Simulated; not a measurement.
# NiO2: energy over two strains, part 3 of 4

A grid of calculations on NiO₂ (P-3m1, No. 164; 3 atoms in the cell), to see where the energy is lowest and how it rises around there.

DFT LDA, scalar-relativistic, plane waves, PAW. Earlier steps stand in the parts before.

**8. Point (−22 %, 22 %)**

Input file input.yaml:

```yaml
crystal:
  lattice:
    - [2.7627792314, 0.0, -0.3039057155]
    - [-1.3813896157, 2.3926369995, 0.4151429277]
    - [-0.4626750038, 0.4626750038, 4.2061363981]
  atoms:
    - { symbol: Ni, position: [0.0, 0.0, 0.5] }
    - { symbol: O, position: [0.6666666667, 0.3333333333, 0.7186230907] }
    - { symbol: O, position: [0.3333333333, 0.6666666667, 0.2813769093] }
basis:
  ecutwfc: 520.0
kpoints:
  mp_grid: { grid: [12, 12, 6] }
hamiltonian:
  xc: lda
  pseudopotentials: { kind: paw }
scf:
  occupations: { method: gaussian, width: 0.05 }
output:
  forces: true
  stress: true
  eigenvalues: true
  write_density: true
  write_potential: true
  elf: true
  volumetric_format: npy
relax:
  adjacent_minimum: "off"
  f_tol: 0.01
  max_steps: 30
```

Run with:

```
dft run input.yaml --threads 1 --pin off --max-ram 2048MiB --backend cpu --events-out ev --progress --plain --runs-dir out
```

What it wrote:

```text
Warning: output.stress: scf.convergence.dr2_threshold = 1e-7 eV (the SCF's general default) is looser than the 3e-10 eV advised for a printed stress (1e-10 eV for each atom of the cell: 3). What an SCF threshold leaves in a stress goes as its square root, and in the free energy as the threshold itself, and one threshold admits the most on a small cell: of the crystals measured, under no hybrid functional and no lock of the moments, on runs that ended without the residual-converged pass, on stresses that held no estimate of that error, the worst erred by over 100 MPa in a component at 1e-7 eV an atom and by under 5 at 1e-10. Every solve of this run answers to scf.convergence.dr2_threshold, and the tensor of one is reported: a single SCF on the reported geometry and on this run's grids (its basis.xc_grid and basis.ecutrho_ratio typed), with scf.convergence.dr2_threshold at 3e-10 eV or tighter, prints it and tightens no other solve. Else set scf.convergence.dr2_threshold to 3e-10 eV or tighter. The threshold is an SCF's pass mark: one that does not reach it within its budget of iterations ends unconverged, or closes short of it on a stop that the run arms, and scf.convergence.dr2_threshold's page says what that costs each kind of run
Warning: RAYON_NUM_THREADS=1 ignored (pool sized by the plan → 1); use --threads N
Engine: dft, aarch64-unknown-linux-gnu
Pseudopotentials: kind: paw
Pseudopotential: Ni, paw, valence charge 18, recommended cutoff 420 eV (normal), Ni.paw
Pseudopotential: O, paw, valence charge 6, recommended cutoff 420 eV (normal), O.paw
Functional definition: SPW92
  exchange = slater_x
  correlation = pw_c
Crystal: 3 atoms, lattice volume = 27.131 Å³
Basis set: ecut = 520 eV, 725 PW (Γ)
Bands: 19, of which v1, the nominal top of the filled ones, is band 15 counted from 1 (14 counted from 0)
Symmetry: 2 space group operations
Space group: P-1 (ITA 2), of the structure as read, at distance tolerance 3.0e-5 Å
k-points: 436 of 864
Non-local potential: Ni, projectors of the file, l = 0: 3, l = 1: 2, l = 2: 3, l = 3: 1
Non-local potential: O, projectors of the file, l = 0: 2, l = 1: 2, l = 2: 1
PAW form: soft (Blöchl's): semilocal exchange-correlation on the pseudo side does not see the compensation charge
PAW frozen core: Ni, regenerated for the run's functional, and the local potential with it (the file was generated under x = pbe(κ = 0.804, μ = 0.2195149727645171), c = pbe(β = 0.06672455060314922))
PAW frozen core: O, regenerated for the run's functional, and the local potential with it (the file was generated under x = pbe(κ = 0.804, μ = 0.2195149727645171), c = pbe(β = 0.06672455060314922))
PAW one-centre angular grid: Ni, 590 points (default); XC on 64 Gauss nodes
PAW one-centre angular grid: O, 110 points (default); XC on 64 Gauss nodes
Initial density: superposition of atomic densities (neutral atoms: chi_scale 0, normalization atom), corrected by the library's trained network
Initial wavefunctions: pseudopotential atomic-orbital guess
Functional: x = slater, c = lda
SCF iter   1: F=—  HF=-6879.887852 eV  |F-HF|=—  |Δ(HF+E_count)|=         —  Δρ=2.87e-2  dr2=1.07e-1  ethr=1.77e-3  ⟨swp⟩=6.3  Hψ=38646  notcnv=0
preconditioner: auto → LDOS  [metal: Δε(μ)=0.011 eV  Ē_g=13.158 eV  σ=0.050 eV  W_gap=0.13  n_scr=10 (ndim 8)  ℏωp=33.4 eV  f_vac=0.109  D(μ)=0.41/eV (n_scr^D=2)  β→1.0]
SCF iter   2: F=—  HF=-6879.915713 eV  |F-HF|=—  |Δ(HF+E_count)|=   2.79e-2  Δρ=4.26e-2  dr2=2.70e-1  ethr=3.58e-4  ⟨swp⟩=3.0  Hψ=21654  notcnv=0  recentre
SCF iter   3: F=—  HF=-6879.856647 eV  |F-HF|=—  |Δ(HF+E_count)|=   5.91e-2  Δρ=1.15e-2  dr2=2.11e-2  ethr=3.58e-4  ⟨swp⟩=3.0  Hψ=18137  notcnv=0
SCF iter   4: F=—  HF=-6879.853570 eV  |F-HF|=—  |Δ(HF+E_count)|=   3.08e-3  Δρ=1.98e-3  dr2=5.80e-4  ethr=7.04e-5  ⟨swp⟩=2.2  Hψ=13175  notcnv=0
SCF iter   5: F=—  HF=-6879.853483 eV  |F-HF|=—  |Δ(HF+E_count)|=   8.69e-5  Δρ=1.52e-4  dr2=2.09e-6  ethr=1.93e-6  ⟨swp⟩=2.6  Hψ=13636  notcnv=0
SCF iter   6: F=-6879.853483 eV  HF=-6879.853483 eV  |F-HF|=5.89e-8  |Δ(HF+E_count)|=   3.89e-7  Δρ=3.35e-5  dr2=9.22e-8  ethr=6.95e-9  ⟨swp⟩=11.2  Hψ=75055  notcnv=0
SCF 1 converged in 6 iterations: F = -6879.853483 eV  dr2 = 9.22e-8
  Residual-converged pass: ⟨swp⟩=1.1  Hψ=10066  notcnv=0  max |occ|·‖R‖ = 7.1e-9 eV (tolerance 1.0e-8 eV)  dr2=9.22e-8  dr2_onsite=5.44e-8  max |Δocc| = 1.9e-10
relax step   1: F+E_penalty+E_count = -6879.85348305 eV  Δ(F+E_penalty+E_count) = +0.000e0 eV  max|allowed force component| = 3.432e0 eV/Å  Δτ_max = 0.0000 Å  (6 SCF iters, dr2 threshold 2.50e-6 eV, accepted)
Initial density: handed on by an earlier stage of this run
Initial wavefunctions: those handed on with the density
iter 1 solved again at ethr=6.91e-5 eV; its pass at ethr=3.10e-3 eV (dr2=2.07e-2 eV) is discarded
SCF iter   1: F=—  HF=-6880.463071 eV  |F-HF|=—  |Δ(HF+E_count)|=         —  Δρ=2.20e-2  dr2=2.18e-2  ethr=6.91e-5  ⟨swp⟩=1.1  Hψ=36835  notcnv=0
preconditioner: auto → none  [insulator: Δε(μ)=0.091 eV  Ē_g=13.185 eV  σ=0.050 eV  W_gap=0.80  n_scr=10 (ndim 8)  ℏωp=33.4 eV  f_vac=0.095  D(μ)=0.06/eV (n_scr^D=0)  ε∞_Penn≈7.4]
SCF iter   2: F=—  HF=-6880.457915 eV  |F-HF|=—  |Δ(HF+E_count)|=   5.16e-3  Δρ=1.29e-2  dr2=2.18e-2  ethr=6.91e-5  ⟨swp⟩=2.4  Hψ=13981  notcnv=0
SCF iter   3: F=—  HF=-6880.475278 eV  |F-HF|=—  |Δ(HF+E_count)|=   1.74e-2  Δρ=2.97e-2  dr2=1.77e-1  ethr=6.91e-5  ⟨swp⟩=2.8  Hψ=16528  notcnv=0  recentre
SCF iter   4: F=—  HF=-6880.455322 eV  |F-HF|=—  |Δ(HF+E_count)|=   2.00e-2  Δρ=2.22e-3  dr2=4.20e-4  ethr=6.91e-5  ⟨swp⟩=2.5  Hψ=17024  notcnv=0
SCF iter   5: F=—  HF=-6880.455274 eV  |F-HF|=—  |Δ(HF+E_count)|=   4.79e-5  Δρ=3.17e-4  dr2=4.36e-6  ethr=3.33e-7  ⟨swp⟩=11.0  Hψ=84035  notcnv=0
SCF iter   6: F=-6880.455275 eV  HF=-6880.455275 eV  |F-HF|=5.41e-7  |Δ(HF+E_count)|=   9.35e-7  Δρ=9.23e-5  dr2=9.52e-7  ethr=1.45e-8  ⟨swp⟩=10.2  Hψ=71252  notcnv=0
SCF 2 converged in 6 iterations: F = -6880.455275 eV  dr2 = 9.52e-7
  Residual-converged pass: ⟨swp⟩=1.0  Hψ=10029  notcnv=0  max |occ|·‖R‖ = 7.1e-9 eV (tolerance 1.0e-8 eV)  dr2=9.52e-7  dr2_onsite=3.12e-7  max |Δocc| = 1.6e-11
relax step   2: F+E_penalty+E_count = -6880.45527460 eV  Δ(F+E_penalty+E_count) = -6.018e-1 eV  max|allowed force component| = 2.355e0 eV/Å  Δτ_max = 0.0904 Å  (6 SCF iters, dr2 threshold 1.00e-4 eV, accepted)
iter 1 solved again at ethr=2.25e-4 eV; its pass at ethr=3.10e-3 eV (dr2=6.76e-2 eV) is discarded
SCF iter   1: F=—  HF=-6881.035601 eV  |F-HF|=—  |Δ(HF+E_count)|=         —  Δρ=4.08e-2  dr2=6.81e-2  ethr=2.25e-4  ⟨swp⟩=1.0  Hψ=46226  notcnv=0
preconditioner: auto → none  [insulator: Δε(μ)=0.684 eV  Ē_g=13.166 eV  σ=0.050 eV  W_gap=1.00  n_scr=10 (ndim 8)  ℏωp=33.4 eV  f_vac=0.091  D(μ)=0.00/eV (n_scr^D=0)  ε∞_Penn≈7.5]
SCF iter   2: F=—  HF=-6881.017735 eV  |F-HF|=—  |Δ(HF+E_count)|=   1.79e-2  Δρ=1.89e-2  dr2=3.08e-2  ethr=2.25e-4  ⟨swp⟩=2.0  Hψ=10055  notcnv=0
SCF iter   3: F=—  HF=-6881.056331 eV  |F-HF|=—  |Δ(HF+E_count)|=   3.86e-2  Δρ=4.34e-2  dr2=3.76e-1  ethr=1.03e-4  ⟨swp⟩=3.1  Hψ=17369  notcnv=0  recentre
SCF iter   4: F=—  HF=-6881.014468 eV  |F-HF|=—  |Δ(HF+E_count)|=   4.19e-2  Δρ=3.46e-3  dr2=1.19e-3  ethr=1.03e-4  ⟨swp⟩=3.5  Hψ=19355  notcnv=0
SCF iter   5: F=—  HF=-6881.014403 eV  |F-HF|=—  |Δ(HF+E_count)|=   6.58e-5  Δρ=5.12e-4  dr2=2.19e-5  ethr=3.33e-7  ⟨swp⟩=12.2  Hψ=90390  notcnv=0
SCF iter   6: F=—  HF=-6881.014406 eV  |F-HF|=—  |Δ(HF+E_count)|=   3.64e-6  Δρ=1.23e-4  dr2=9.16e-7  ethr=7.30e-8  ⟨swp⟩=11.9  Hψ=80951  notcnv=0
SCF iter   7: F=-6881.014406 eV  HF=-6881.014406 eV  |F-HF|=1.08e-7  |Δ(HF+E_count)|=   1.42e-7  Δρ=2.69e-5  dr2=1.13e-7  ethr=3.05e-9  ⟨swp⟩=9.9  Hψ=64274  notcnv=0
SCF 3 converged in 7 iterations: F = -6881.014406 eV  dr2 = 1.13e-7
relax step   3: F+E_penalty+E_count = -6881.01440622 eV  Δ(F+E_penalty+E_count) = -5.591e-1 eV  max|allowed force component| = 8.910e-2 eV/Å  Δτ_max = 0.2000 Å  (7 SCF iters, dr2 threshold 1.00e-4 eV, accepted)
SCF iter   1: F=—  HF=-6881.015352 eV  |F-HF|=—  |Δ(HF+E_count)|=         —  Δρ=4.93e-3  dr2=4.17e-3  ethr=6.68e-6  ⟨swp⟩=2.9  Hψ=22323  notcnv=0
preconditioner: auto → none  [insulator: Δε(μ)=0.653 eV  Ē_g=13.127 eV  σ=0.050 eV  W_gap=1.00  n_scr=10 (ndim 8)  ℏωp=33.4 eV  f_vac=0.090  D(μ)=0.00/eV (n_scr^D=0)  ε∞_Penn≈7.5]
SCF iter   2: F=—  HF=-6881.019302 eV  |F-HF|=—  |Δ(HF+E_count)|=   3.95e-3  Δρ=1.41e-2  dr2=4.07e-2  ethr=6.68e-6  ⟨swp⟩=2.0  Hψ=19467  notcnv=0  recentre
SCF iter   3: F=—  HF=-6881.014856 eV  |F-HF|=—  |Δ(HF+E_count)|=   4.45e-3  Δρ=2.19e-3  dr2=6.19e-4  ethr=6.68e-6  ⟨swp⟩=2.0  Hψ=16134  notcnv=0
SCF iter   4: F=—  HF=-6881.014756 eV  |F-HF|=—  |Δ(HF+E_count)|=   1.00e-4  Δρ=3.67e-4  dr2=6.43e-6  ethr=2.06e-6  ⟨swp⟩=1.7  Hψ=10978  notcnv=0
SCF iter   5: F=—  HF=-6881.014758 eV  |F-HF|=—  |Δ(HF+E_count)|=   1.44e-6  Δρ=7.29e-5  dr2=3.97e-7  ethr=1.65e-9  ⟨swp⟩=8.9  Hψ=65954  notcnv=0
SCF iter   6: F=-6881.014758 eV  HF=-6881.014758 eV  |F-HF|=2.95e-9  |Δ(HF+E_count)|=   7.05e-9  Δρ=9.62e-6  dr2=7.24e-9  ethr=1.32e-9  ⟨swp⟩=7.1  Hψ=60502  notcnv=0
SCF 4 converged in 6 iterations: F = -6881.014758 eV  dr2 = 7.24e-9
relax step   4: F+E_penalty+E_count = -6881.01475772 eV  Δ(F+E_penalty+E_count) = -3.515e-4 eV  max|allowed force component| = 1.085e-1 eV/Å  Δτ_max = 0.0108 Å  (6 SCF iters, dr2 threshold 4.96e-7 eV, accepted)
SCF iter   1: F=—  HF=-6881.015539 eV  |F-HF|=—  |Δ(HF+E_count)|=         —  Δρ=2.97e-3  dr2=1.58e-3  ethr=3.64e-5  ⟨swp⟩=2.4  Hψ=18552  notcnv=0
preconditioner: auto → none  [insulator: Δε(μ)=0.682 eV  Ē_g=13.149 eV  σ=0.050 eV  W_gap=1.00  n_scr=10 (ndim 8)  ℏωp=33.4 eV  f_vac=0.092  D(μ)=0.00/eV (n_scr^D=0)  ε∞_Penn≈7.5]
SCF iter   2: F=—  HF=-6881.017033 eV  |F-HF|=—  |Δ(HF+E_count)|=   1.49e-3  Δρ=8.70e-3  dr2=1.54e-2  ethr=5.25e-6  ⟨swp⟩=2.8  Hψ=18482  notcnv=0  recentre
SCF iter   3: F=—  HF=-6881.015350 eV  |F-HF|=—  |Δ(HF+E_count)|=   1.68e-3  Δρ=1.24e-3  dr2=2.11e-4  ethr=5.25e-6  ⟨swp⟩=2.2  Hψ=13981  notcnv=0
SCF iter   4: F=—  HF=-6881.015316 eV  |F-HF|=—  |Δ(HF+E_count)|=   3.39e-5  Δρ=2.08e-4  dr2=2.20e-6  ethr=7.03e-7  ⟨swp⟩=1.8  Hψ=11394  notcnv=0
SCF iter   5: F=-6881.015316 eV  HF=-6881.015316 eV  |F-HF|=5.44e-8  |Δ(HF+E_count)|=   7.61e-9  Δρ=4.45e-5  dr2=1.37e-7  ethr=2.45e-9  ⟨swp⟩=10.3  Hψ=69067  notcnv=0
SCF 5 converged in 5 iterations: F = -6881.015316 eV  dr2 = 1.37e-7
  Residual-converged pass: ⟨swp⟩=1.0  Hψ=10036  notcnv=0  max |occ|·‖R‖ = 7.1e-9 eV (tolerance 1.0e-8 eV)  dr2=1.37e-7  dr2_onsite=5.31e-8  max |Δocc| = 3.2e-30
relax step   5: F+E_penalty+E_count = -6881.01531563 eV  Δ(F+E_penalty+E_count) = -5.579e-4 eV  max|allowed force component| = 9.395e-3 eV/Å  Δτ_max = 0.0055 Å  (5 SCF iters, dr2 threshold 7.36e-7 eV, accepted)
iter 1 solved again at ethr=4.57e-10 eV; its pass at ethr=3.10e-3 eV (dr2=1.37e-7 eV) is discarded
SCF iter   1: F=—  HF=-6881.015316 eV  |F-HF|=—  |Δ(HF+E_count)|=         —  Δρ=4.45e-5  dr2=1.37e-7  ethr=4.57e-10  ⟨swp⟩=1.0  Hψ=27033  notcnv=0
preconditioner: auto → none  [insulator: Δε(μ)=0.674 eV  Ē_g=13.149 eV  σ=0.050 eV  W_gap=1.00  n_scr=10 (ndim 8)  ℏωp=33.4 eV  f_vac=0.093  D(μ)=0.00/eV (n_scr^D=0)  ε∞_Penn≈7.5]
SCF iter   2: F=-6881.015316 eV  HF=-6881.015316 eV  |F-HF|=4.87e-8  |Δ(HF+E_count)|=   1.22e-8  Δρ=2.64e-5  dr2=7.38e-8  ethr=3.33e-10  ⟨swp⟩=7.0  Hψ=58287  notcnv=0
SCF 6 converged in 2 iterations: F = -6881.015316 eV  dr2 = 7.38e-8
relax step   6: F+E_penalty+E_count = -6881.01531562 eV  Δ(F+E_penalty+E_count) = +6.428e-9 eV  max|allowed force component| = 9.379e-3 eV/Å  Δτ_max = 0.0000 Å  (2 SCF iters, accepted)
SCF converged after 2 iterations
Free energy (F): -6881.015316 eV
Harris-Foulkes:  -6881.015316 eV  (|F-HF|=4.87e-8)
Internal energy: -6881.015316 eV  (E = F + TS)
E sigma→0 (E₀):  -6881.015316 eV
Fermi energy:    9.907608 eV
--- Per-component energies (eV) ---
  E_band       = -442.531941
  E_kinetic    = 624.823663
  E_local      = -5352.764003  (includes V_loc(G=0)·N_el)
  E_nonlocal   = 728.979715
  E_hartree    = 2214.404447
  E_xc         = -229.072267
  E_vxc        = -295.278025  (∫ρ·V_xc dr)
  E_paw        = -1845.203574  (= ΣΔE_a)
  E_vpaw       = -577.085853  (= ΣTr[D̂ρ^β])
  E_aug_tail   = 0.001657  (compensation charges beyond the density's cutoff)
  E_ewald      = -3022.812917
  E_core_change = 0.627963  (= ΣΔE_core)
  E_smearing   = -0.000000  (= −TS)
  E_closure    = -0.000000  (closes the sum)
  Σ components = -6881.015316   (vs F -6881.015316, Δ=0.00e0)
--- Forces (eV/Å), atoms counted from 1 ---
  atom   1  Ni     0.00000000     0.00000000     0.00000000
  atom   2  O      0.00937890     0.00206334     0.00669938
  atom   3  O     -0.00937890    -0.00206334    -0.00669938
  max |Σ_I F_I| component: 0.00e0 eV/Å
--- Stress (GPa, compression-positive) ---
       -1.237183       2.090601      -0.920654
        2.090599      -0.109496      -2.139920
       -0.920649      -2.139913       5.186357
  P = ⅓ Tr σ = 1.2799 GPa (12.799 kbar)
--- Band table (eV; the first three rows and the last of 436) ---
  k-point 0: bands = ["-94.1241", "-55.0284", "-55.0017", "-54.6702", "-10.6754", "-7.4130", "2.8000", "3.2931", "3.3201", "7.1031", "7.1668", "8.0227", "8.2132", "9.0641", "9.1077", "11.6244", "11.7477", "17.6082", "20.4141"]
  k-point 1: bands = ["-94.1241", "-55.0284", "-55.0017", "-54.6702", "-10.5969", "-7.5684", "3.1175", "3.2923", "3.3364", "7.1056", "7.1660", "8.0283", "8.1567", "8.3699", "9.3961", "11.6625", "11.7332", "18.0105", "20.4405"]
  k-point 2: bands = ["-94.1241", "-55.0284", "-55.0017", "-54.6703", "-10.4166", "-7.8952", "3.2896", "3.3602", "3.9122", "7.1113", "7.1637", "7.3402", "8.0416", "8.0636", "9.4624", "11.6996", "11.7448", "18.9490", "20.3832"]
  k-point 435: bands = ["-94.1187", "-55.0837", "-55.0182", "-54.6619", "-8.4328", "-8.2908", "2.4479", "4.1276", "4.4374", "4.8633", "6.4068", "7.5077", "7.5216", "7.6911", "8.3178", "10.6507", "11.5005", "22.5888", "23.0648"]
--- Relaxed structure (6 steps of the walk, 6 accepted, 0 SCFs on fresh bases) ---
  F+E_penalty+E_count = -6881.01531562 eV   max|allowed force component| = 9.379e-3 eV/Å
  atoms:
    - { symbol: Ni, position: [2.0816681711721685e-17, 1.3877787807814457e-17, 0.5000000000000001] }
    - { symbol: O, position: [0.7006635701235573, 0.2503494605061367, 0.7228194182150847] }
    - { symbol: O, position: [0.2993364298764427, 0.7496505394938635, 0.27718058178491567] }
```

It took 3.6 min on 1 thread of Arm Neoverse N1, shared host; peak memory 0.52 GiB.

Relaxation path:

| step | E - E(step 1) (eV/cell) | largest force component (eV/Å) |
| --- | --- | --- |
| 1 | 0.0000 | 3.4316 |
| 2 | -0.6018 | 2.3549 |
| 3 | -1.1609 | 0.0891 |
| 4 | -1.1613 | 0.1085 |
| 5 | -1.1618 | 0.0094 |
| 6 | -1.1618 | 0.0094 |

Step 1 is the start.

Density in a lattice plane of the grid's cell (edges 2.78 and 4.26 Å, at 0.250 of the third edge), which holds O.

Values in e/Å³, 12 rows by 8 columns:
```
0.20 0.08 0.04 0.07 0.17 0.44 0.65 0.49
0.48 0.14 0.08 0.18 0.68 2.43 3.47 1.86
0.66 0.22 0.18 0.45 1.88 5.79 6.66 3.19
0.63 0.41 0.40 0.70 2.29 5.37 5.18 2.22
0.90 1.60 1.10 0.72 1.19 1.97 1.66 0.91
2.53 4.39 2.24 0.64 0.44 0.46 0.45 0.74
2.41 2.96 1.46 0.42 0.21 0.19 0.27 0.79
0.93 0.94 0.50 0.23 0.15 0.14 0.21 0.45
0.31 0.29 0.20 0.15 0.14 0.13 0.15 0.22
0.11 0.11 0.09 0.10 0.11 0.10 0.09 0.10
0.05 0.05 0.05 0.06 0.07 0.07 0.06 0.06
0.07 0.04 0.03 0.04 0.06 0.10 0.13 0.12
```
Columns run along the first of these edges and rows up along the second, over one cell in 8 and 12 even steps from the bottom left corner. Atoms in the plane (fractional): O at (0.70, 0.72).

ELF in the same plane.

Ten even steps from ' ' (0.01) to '@' (0.87):
```
--..            ..::==**######++
**--..        ::==##%%@@@@@@@@%%
##==..      ::++##@@@@@@@@@@@@@@
##==::    ..--##@@@@@@%%%%@@@@@@
##==..  ..::++%%@@%%**++**##@@@@
**--......::++%%@@%%++==++##%%%%
--::......::==%%@@%%##**##%%%%**
::::::::::::--**%%%%%%%%%%%%**--
::::----::..::--**######**++--::
::------::::....::====----::..::
::::::::::::..................::
::::::::::....          ......::
..............            ......
............    ....      ......
..........  ..........      ....
....        ..........          
            ........            
              ....              
                                
                      ..::::::..
```
Columns run along the first of these edges and rows up along the second, over one cell in 16 and 20 even steps from the bottom left corner. Atoms in the plane (fractional): O at (0.70, 0.72).

Both are smooth fields of the valence electrons: close to the nuclei they are not physical.

Outside the cores ELF peaks at 0.88 beside O, off the lines to its neighbours, 0.6 Å from O; 0.83 on the O–Ni line, 0.6 Å from O.

That is 14.9 meV/atom from the zero.

**9. The run at (−22 %, −22 %)**

Changes to input.yaml since step 8:

```diff
@@ -3,4 +3,4 @@
     - [2.7627792314, 0.0, -0.3039057155]
-    - [-1.3813896157, 2.3926369995, 0.4151429277]
-    - [-0.4626750038, 0.4626750038, 4.2061363981]
+    - [-1.3813896157, 2.3926369995, -0.1112372122]
+    - [-0.4626750038, -0.4626750038, 4.2061363981]
   atoms:
@@ -22,6 +22,2 @@
   eigenvalues: true
-  write_density: true
-  write_potential: true
-  elf: true
-  volumetric_format: npy
 relax:
```

Run with:

```
dft run input.yaml --threads 1 --pin off --max-ram 2048MiB --backend cpu --events-out ev --progress --plain --runs-dir out
```

What it wrote (excerpt; [...] marks lines left out):

```text
Warning: output.stress: scf.convergence.dr2_threshold = 1e-7 eV (the SCF's general default) is looser than the 3e-10 eV advised for a printed stress (1e-10 eV for each atom of the cell: 3). What an SCF threshold leaves in a stress goes as its square root, and in the free energy as the [...]
Warning: RAYON_NUM_THREADS=1 ignored (pool sized by the plan → 1); use --threads N
[...]
[... 3 set-up lines as earlier in the session ...]
[...]
--- Band table (eV; the first three rows and the last of 436) ---
  k-point 0: bands = ["-94.0292", "-54.9468", "-54.9124", "-54.5655", "-10.7266", "-7.3278", "2.7140", "3.3040", "3.3703", "7.1769", "7.2546", "7.9338", "8.0538", "9.0268", "9.3296", "11.8321", "11.9416", "17.4506", "21.0137"]
[...]
--- Relaxed structure (6 steps of the walk, 6 accepted, 0 SCFs on fresh bases) ---
  F+E_penalty+E_count = -6880.91792420 eV   max|allowed force component| = 3.465e-3 eV/Å
  atoms:
    - { symbol: Ni, position: [0.0, -2.7755575615628914e-17, 0.5000000000000001] }
    - { symbol: O, position: [0.7760433860648567, 0.4171106363859081, 0.7203555880076975] }
    - { symbol: O, position: [0.22395661393514316, 0.582889363614092, 0.27964441199230267] }
```

Run time: 3 min. Hardware: 1 thread of Arm Neoverse N1, shared host; peak memory 0.52 GiB.

Relaxation path:

```csv
step,energy from step 1 (eV/cell),largest force component (eV/Å)
1,0.0000,4.5837
2,-0.6574,2.9807
3,-1.3502,0.5730
4,-1.3672,0.1278
5,-1.3680,0.0034
6,-1.3680,0.0035
```

Step 1 is the start.

Energy on the map's scale: 47.4 meV/atom.

**10. The run at (−22 %, −11 %)**

Changes to input.yaml since step 9:

```diff
@@ -3,4 +3,4 @@
     - [2.7627792314, 0.0, -0.3039057155]
-    - [-1.3813896157, 2.3926369995, -0.1112372122]
-    - [-0.4626750038, -0.4626750038, 4.2061363981]
+    - [-1.3813896157, 2.3926369995, 0.0203578228]
+    - [-0.4626750038, -0.2313375019, 4.2061363981]
   atoms:
```

Run with:

```
dft run input.yaml --threads 1 --pin off --max-ram 2048MiB --backend cpu --events-out ev --progress --plain --runs-dir out
```

What it wrote (excerpt; [...] marks lines left out):

```text
[...]
relax step   5: F+E_penalty+E_count = -6880.96050557 eV  Δ(F+E_penalty+E_count) = -2.977e-5 eV  max|allowed force component| = 8.452e-4 eV/Å  Δτ_max = 0.0012 Å  (4 SCF iters, accepted)
SCF converged after 4 iterations
Free energy (F): -6880.960506 eV
[...]
E sigma→0 (E₀):  -6880.960506 eV
Fermi energy:    9.873082 eV
[...]
--- Forces (eV/Å), atoms counted from 1 ---
[...]
--- Relaxed structure (5 steps of the walk, 5 accepted, 0 SCFs on fresh bases) ---
  F+E_penalty+E_count = -6880.96050557 eV   max|allowed force component| = 8.452e-4 eV/Å
  atoms:
    - { symbol: Ni, position: [0.0, 0.0, 0.5] }
    - { symbol: O, position: [0.7554827044926036, 0.3725337240509823, 0.7193127734055325] }
    - { symbol: O, position: [0.2445172955073966, 0.627466275949018, 0.2806872265944677] }
```

Run time: 2.6 min. Hardware: 1 thread of Arm Neoverse N1, shared host; peak memory 0.52 GiB.

Energy on the map's scale: 33.2 meV/atom.

(Continued in part 4 of 4.)
